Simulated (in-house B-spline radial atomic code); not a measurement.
# Rh¹²⁺: RPA and G0W0 on different mean-field starts

G0W0 and RPA are one-shot methods. How much does the choice of start matter for Rh¹²⁺?

Program: an in-house B-spline radial atomic code, version 1. Level of theory: RPA, second order, AC-SOSEX and G0W0 (contour deformation) on a scalar-relativistic mean field, all electrons; no spin-orbit coupling, Breit or QED terms, no two-electron picture change. These are calculated values, not measurements, unless marked.

## 1. The atom as given

| Item | Value |
| --- | --- |
| element | rhodium (Z = 45) |
| charge | +12 |
| electrons | 33 |
| configuration | [Ar] 3d10 4s2 4p3 |
| Hamiltonian | scalar-relativistic (spin-free one-electron X2C), finite nucleus |
| starts | Hartree-Fock, PBE, PBEsol, B3LYP |

Outer shells as boxes (Hund's rule):

Rh12+
```
[Ar] core
3d [↑↓][↑↓][↑↓][↑↓][↑↓]
4s [↑↓]
4p [↑ ][↑ ][↑ ]
```

## 2. The run with the Hartree-Fock start

The run's settings:

```ini
Z = 45
electrons = 33.0
configuration = [Ar] 3d10 4s2 4p3
hamiltonian = x2c
method = hf
lmax = 9
rms_radius = 4.4945
spin_polarised = True
box_radius = 5.84
intervals = 65
```

Launch:

```sh
python run_gw.py task.json out
```

One command runs all members of the session, one after another, from task.json.

The program writes no log. Results of the run, from its result record (rounded, main fields):

```text
{
  "status": "converged",
  "energies [hartree]": {
    "mean_field": -4734.510664,
    "exx_total": -4734.510664,
    "exchange": -129.7518458,
    "rpa": -2.4245897,
    "rpa_summed": -2.391708,
    "direct_second_order": -2.6295631,
    "second_order_exchange": 0.77328706,
    "sosex": 0.73779134
  },
  "rpa_by_multipole [hartree]": [-0.507219, -0.923256, -0.410524, -0.266625, -0.134519, -0.0762303, -0.0380902, -0.0212155, -0.00960787, -0.00353534, -0.000776927, -0.000108957],
  "polarisability [bohr^3: independent particles, RPA]": [0.753195, 0.512209],
  "gap [hartree]": 2.103796,
  "levels [hartree]": [
    {"name": "4p up", "occ": 1, "e": -10.35457, "sx": -1.761135, "vxc": -1.761135, "sc": -0.03193649, "z": 0.9824288, "qp": -10.38763, "tail": -0.001116611},
    {"name": "4s down", "occ": 1, "e": -11.30116, "sx": -1.427069, "vxc": -1.427069, "sc": -0.1239214, "z": 0.9826084, "qp": -11.42615, "tail": -0.001066171},
    {"name": "4s up", "occ": 1, "e": -11.97923, "sx": -2.113176, "vxc": -2.113176, "sc": 0.1762725, "z": 0.8703243, "qp": -11.8039, "tail": -0.0009437997},
    {"name": "3d down", "occ": 1, "e": -21.40814, "sx": -4.578589, "vxc": -4.578589, "sc": 0.1349706, "z": 0.9797112, "qp": -21.27602, "tail": -0.002850105},
    {"name": "4p down", "occ": 0, "e": -9.197362, "sx": -0.5745185, "vxc": -0.5745185, "sc": -0.1015769, "z": 0.9819225, "qp": -9.300033, "tail": -0.001094652}
  ]
}
```

Run time: 4.5 s. Hardware: 1 thread, shared host.

In the record, exx_total is the Hartree-Fock functional on the start's orbitals, rpa_summed the RPA energy up to lmax and rpa the same with the tail beyond it, gap the smallest same-spin excitation energy of the start. For a level, e is the start's value, sx and sc the exchange and correlation self-energies, vxc the start's own term, z the quasi-particle weight, and qp = e + sx − vxc + sc + tail. Deeper levels of weight under 0.85 meet poles of the self-energy and are not shown.

The 4p↑ level moves from -281.76 to -282.66 eV (weight 0.98).

The largest part of the RPA energy comes from multipole 1 (39 % of the sum).

## 3. The run with the PBE start

Settings: those of step 2 with these lines changed.

```diff
@@ -4,3 +4,3 @@
 hamiltonian = x2c
-method = hf
+method = pbe,pbe
 lmax = 9
```

Main fields:

```text
{
  "status": "converged",
  "energies [hartree]": {
    "mean_field": -4735.899744,
    "exx_total": -4734.489441,
    "exchange": -129.6807223,
    "rpa": -2.5907437,
    "rpa_summed": -2.5574656,
    "direct_second_order": -2.8563217,
    "second_order_exchange": 0.83967352,
    "sosex": 0.791058
  },
  "rpa_by_multipole [hartree]": [-0.545537, -0.999184, -0.436899, -0.282002, -0.140311, -0.0787574, -0.0389728, -0.0215802, -0.00974803, -0.00357983, -0.000784842, -0.00010958],
  "polarisability [bohr^3: independent particles, RPA]": [1.06905, 0.634083],
  "gap [hartree]": 1.34732,
  "levels [hartree]": [
    {"name": "4p up", "occ": 1, "e": -9.92591, "sx": -1.785583, "vxc": -1.359178, "sc": -0.02582804, "z": 0.9711624, "qp": -10.37928, "tail": -0.001136994},
    {"name": "4s down", "occ": 1, "e": -11.03223, "sx": -1.4632, "vxc": -1.194408, "sc": -0.1417694, "z": 0.9736558, "qp": -11.44388, "tail": -0.001089968},
    {"name": "3d down", "occ": 1, "e": -20.2056, "sx": -4.574976, "vxc": -3.369885, "sc": 0.1875963, "z": 0.9669009, "qp": -21.22593, "tail": -0.002836632},
    {"name": "4p down", "occ": 0, "e": -9.684908, "sx": -0.6171028, "vxc": -1.116494, "sc": -0.1250878, "z": 0.9709551, "qp": -9.311745, "tail": -0.00114055}
  ]
}
```

It took 4.5 s on 1 thread, shared host.

The 4p↑ level moves from -270.10 to -282.43 eV (weight 0.97).

## 4. The run with the PBEsol start

Settings: those of step 3 with these lines changed.

```diff
@@ -4,3 +4,3 @@
 hamiltonian = x2c
-method = pbe,pbe
+method = pbesol
 lmax = 9
```

Main fields:

```text
{
  "status": "converged",
  "energies [hartree]": {
    "mean_field": -4733.447042,
    "exx_total": -4734.486227,
    "exchange": -129.6442987,
    "rpa": -2.5917257,
    "rpa_summed": -2.5584524,
    "direct_second_order": -2.8577783,
    "second_order_exchange": 0.83996164,
    "sosex": 0.79126276
  },
  "rpa_by_multipole [hartree]": [-0.546202, -0.999417, -0.436985, -0.282021, -0.140315, -0.0787461, -0.0389677, -0.0215775, -0.00974726, -0.00357948, -0.000784699, -0.000109528],
  "polarisability [bohr^3: independent particles, RPA]": [1.06864, 0.633387],
  "gap [hartree]": 1.345837,
  "levels [hartree]": [
    {"name": "4p up", "occ": 1, "e": -9.924407, "sx": -1.787129, "vxc": -1.358627, "sc": -0.02580897, "z": 0.971126, "qp": -10.37986, "tail": -0.001137947},
    {"name": "4s down", "occ": 1, "e": -11.02777, "sx": -1.464627, "vxc": -1.190692, "sc": -0.1417888, "z": 0.9736763, "qp": -11.44458, "tail": -0.001090954},
    {"name": "3d down", "occ": 1, "e": -20.20238, "sx": -4.574541, "vxc": -3.36197, "sc": 0.1878516, "z": 0.9669226, "qp": -21.22993, "tail": -0.002835872},
    {"name": "4p down", "occ": 0, "e": -9.68193, "sx": -0.6185615, "vxc": -1.114977, "sc": -0.125119, "z": 0.9709446, "qp": -9.311776, "tail": -0.001142097}
  ]
}
```

It took 4.5 s on 1 thread, shared host.

Highest level 4p↑: -270.06 eV in the start, -282.45 eV after G0W0, weight 0.97.

## 5. The run with the B3LYP start

Settings: those of step 4 with these lines changed.

```diff
@@ -4,3 +4,3 @@
 hamiltonian = x2c
-method = pbesol
+method = b3lyp
 lmax = 9
```

Main fields:

```text
{
  "status": "converged",
  "energies [hartree]": {
    "mean_field": -4736.342897,
    "exx_total": -4734.494856,
    "exchange": -129.6934218,
    "rpa": -2.5548485,
    "rpa_summed": -2.5216587,
    "direct_second_order": -2.8053895,
    "second_order_exchange": 0.82421219,
    "sosex": 0.77906845
  },
  "rpa_by_multipole [hartree]": [-0.53813, -0.981948, -0.431189, -0.278639, -0.139077, -0.0782123, -0.0387822, -0.0215008, -0.00971756, -0.00357003, -0.000783033, -0.000109395],
  "polarisability [bohr^3: independent particles, RPA]": [0.98401, 0.604777],
  "gap [hartree]": 1.499119,
  "levels [hartree]": [
    {"name": "4p up", "occ": 1, "e": -10.01699, "sx": -1.781965, "vxc": -1.446598, "sc": -0.02781149, "z": 0.9742924, "qp": -10.3813, "tail": -0.00113376},
    {"name": "4s down", "occ": 1, "e": -11.11736, "sx": -1.456454, "vxc": -1.273158, "sc": -0.1383959, "z": 0.9757528, "qp": -11.44014, "tail": -0.001085721},
    {"name": "3d down", "occ": 1, "e": -20.46144, "sx": -4.575018, "vxc": -3.627685, "sc": 0.1741011, "z": 0.9630468, "qp": -21.23749, "tail": -0.002820379},
    {"name": "4p down", "occ": 0, "e": -9.618244, "sx": -0.6089054, "vxc": -1.038148, "sc": -0.1203183, "z": 0.9737051, "qp": -9.310452, "tail": -0.001132432}
  ]
}
```

It took 4.6 s on 1 thread, shared host.

The 4p↑ level moves from -272.58 to -282.49 eV (weight 0.97).

## 6. All runs in one table

```csv
start,level,mean field (eV),G0W0 (eV),weight,RPA (hartree),RPA+SOSEX (hartree),α RPA (bohr³),time,miss (eV)
Hartree-Fock,4p↑,-281.76,-282.66,0.982,-2.42459,-1.68680,0.5122,4.5 s,+5.66
PBE,4p↑,-270.10,-282.43,0.971,-2.59074,-1.79969,0.6341,4.5 s,+5.43
PBEsol,4p↑,-270.06,-282.45,0.971,-2.59173,-1.80046,0.6334,4.5 s,+5.45
B3LYP,4p↑,-272.58,-282.49,0.974,-2.55485,-1.77578,0.6048,4.6 s,+5.49
```

The miss is the G0W0 removal energy (the level with its sign changed) less the tabulated theoretical ionisation energy, 277.00 ± 3 eV. Times are single runs on a shared host.

## 7. Summary of results

| quantity | value |
| --- | --- |
| highest level, mean field (range over the runs) | -281.76 to -270.06 eV |
| highest level, G0W0 (range over the runs) | -282.66 to -282.43 eV |
| RPA correlation energy | -2.592 to -2.425 hartree |
| RPA+SOSEX | -1.8005 to -1.6868 hartree |
| tabulated theoretical ionisation energy (4p shell) | 277.00 ± 3 eV (NIST Atomic Spectra Database, ionization energies) |
| G0W0 removal energy less that value | +5.43 to +5.66 eV |

**Reading.** The starts spread the highest level over 11.7 eV; after G0W0 0.23 eV remain, 1.9 % of that. On the semilocal starts the correction is downwards, 12 eV, since their self-interaction lifts occupied levels. The RPA energy is largest in size on PBEsol and smallest on Hartree-Fock, 6.4 % apart; over the runs it loosely follows the gap of the start, as smaller excitation energies give more correlation. The tabulated theoretical ionisation energy is 277.00 ± 3 eV. G0W0 is off by about +5.47 eV (+2.0 %) in every run shown, whatever the start. Read as a removal energy, the bare PBE level is off by -6.90 eV (-2.5 %).
